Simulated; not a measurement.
**Molecular dynamics of Sr$_{4}$Ga$_{4}$Ge$_{4}$H$_{3}$, charge -1**

Input file:

```yaml
accuracy: low
crystal:
  lattice:
    - [-2.13216, 3.69301, 5.018791]
    - [4.264321, 0.0, 5.018791]
    - [4.264321, 7.386021, 0.0]
  atoms:
    - { symbol: Sr, position: [0.0, 0.0, 0.0] }
    - { symbol: Ga, position: [0.1125833, 0.4459167, 0.110375] }
    - { symbol: Ge, position: [0.3867667, 0.0534333, 0.13995] }
    - { symbol: H, position: [0.2861333, 0.6194667, 0.0236] }
    - { symbol: Sr, position: [0.0, 0.0, 0.5] }
    - { symbol: Ga, position: [0.1125833, 0.4459167, 0.610375] }
    - { symbol: Ge, position: [0.3867667, 0.0534333, 0.63995] }
    - { symbol: H, position: [0.2861333, 0.6194667, 0.5236] }
    - { symbol: Sr, position: [0.5, 0.5, 0.25] }
    - { symbol: Ga, position: [0.6125833, 0.9459167, 0.360375] }
    - { symbol: Ge, position: [0.8867667, 0.5534333, 0.38995] }
    - { symbol: H, position: [0.7861333, 0.1194667, 0.2736] }
    - { symbol: Sr, position: [0.5, 0.5, 0.75] }
    - { symbol: Ga, position: [0.6125833, 0.9459167, 0.860375] }
    - { symbol: Ge, position: [0.8867667, 0.5534333, 0.88995] }
total_charge: -1
basis:
  ecutwfc: 420.0
kpoints:
  mp_grid: { grid: [2, 2, 1] }
hamiltonian:
  xc: pbe
scf:
  occupations: { method: fermi_dirac, width: 0.05 }
  lower_state_search: "off"
md:
  timestep: 0.75
  n_steps: 200
  ensemble: nvt_langevin
  temperature: 1200.0
  initial_velocities: maxwell_boltzmann
  seed: 44505
  friction: 0.02
```

Run as:

```bash
$ dft run input.yaml --threads 1 --pin off --max-ram 3072MiB --backend cpu --events-out ev --progress --plain --runs-dir out
```

It starts from an unrelaxed structure (largest force component 0.46 eV/Å).

Output, in part (step lines):

```
md step     0: t =     0.00 fs  T =  1120.0 K  F+E_penalty+E_count = -46532.98735030 eV  E_kin = 2.171568 eV  (12 SCF iters)
md step     1: t =     0.75 fs  T =  1152.4 K  F+E_penalty+E_count = -46532.97655189 eV  E_kin = 2.234413 eV  (9 SCF iters)
md step     2: t =     1.50 fs  T =  1254.4 K  F+E_penalty+E_count = -46532.95662643 eV  E_kin = 2.432253 eV  (9 SCF iters)
md step     3: t =     2.25 fs  T =  1164.6 K  F+E_penalty+E_count = -46532.92618782 eV  E_kin = 2.258074 eV  (9 SCF iters)
md step     4: t =     3.00 fs  T =  1106.7 K  F+E_penalty+E_count = -46532.88857848 eV  E_kin = 2.145714 eV  (9 SCF iters)
md step     5: t =     3.75 fs  T =  1144.3 K  F+E_penalty+E_count = -46532.84940615 eV  E_kin = 2.218731 eV  (7 SCF iters)
md step     6: t =     4.50 fs  T =  1096.3 K  F+E_penalty+E_count = -46532.80947505 eV  E_kin = 2.125573 eV  (6 SCF iters)
md step     7: t =     5.25 fs  T =  1136.4 K  F+E_penalty+E_count = -46532.76814990 eV  E_kin = 2.203404 eV  (6 SCF iters)
[... lines left out ...]
md step   199: t =   149.25 fs  T =  1513.2 K  F+E_penalty+E_count = -46531.49504473 eV  E_kin = 2.934027 eV  (6 SCF iters)
md step   200: t =   150.00 fs  T =  1352.0 K  F+E_penalty+E_count = -46531.45095661 eV  E_kin = 2.621475 eV  (8 SCF iters)
```

The steps, from the saved trajectory:

```tsv
time (fs)	T (K)	potential energy less start (eV)
0.0	1120	0.000
4.5	1096	0.178
9.0	1120	0.393
13.5	1314	0.545
18.0	1237	0.721
22.5	1159	1.148
27.0	1054	1.263
31.5	951	1.220
36.0	1013	1.383
40.5	880	1.547
45.0	1198	1.526
49.5	1244	1.545
54.0	1353	1.376
58.5	1456	1.340
63.0	988	1.568
67.5	997	1.652
72.0	761	1.680
76.5	624	1.732
81.0	904	1.744
85.5	851	1.857
90.0	911	1.926
94.5	1162	1.853
99.0	1335	1.982
103.5	1195	1.931
108.0	1062	2.159
112.5	1097	2.104
117.0	1166	1.927
121.5	1523	1.734
126.0	1684	1.586
130.5	1819	1.600
135.0	1497	1.834
139.5	1607	1.990
144.0	1665	1.586
148.5	1616	1.475
```

All steps were run. A run of 0.15 ps of so small a system gives no equilibrium averages. Limits of this set-up: coarse k mesh, low accuracy level, charged cell in a uniform background, uncorrected.

Mean squared displacements from the first frame to the last, about the centre of mass: Sr 0.04 Å², Ga 0.14 Å², Ge 0.12 Å², H 0.17 Å².

Last frame:

```xyz
15
Lattice="-2.1322 3.6930 5.0188 4.2643 0.0000 5.0188 4.2643 7.3860 0.0000" Properties=species:S:1:pos:R:3
Sr 0.068 0.283 0.068
Ga 2.092 1.011 3.036
Ge 0.338 2.707 2.679
H 2.727 1.288 4.477
Sr 2.068 3.966 0.019
Ga 4.281 4.936 2.512
Ge 2.199 6.330 2.184
H 4.259 4.978 4.367
Sr 2.296 3.690 4.936
Ga 4.121 5.332 7.905
Ge 2.020 6.302 7.169
H -0.068 5.337 4.647
Sr 4.288 7.545 5.241
Ga 6.574 8.724 8.237
Ge 4.572 9.660 7.485
```

Time of the run: 20 min on 1 thread of Arm Neoverse V1, with other jobs on the host, peak memory 0.79 GiB.
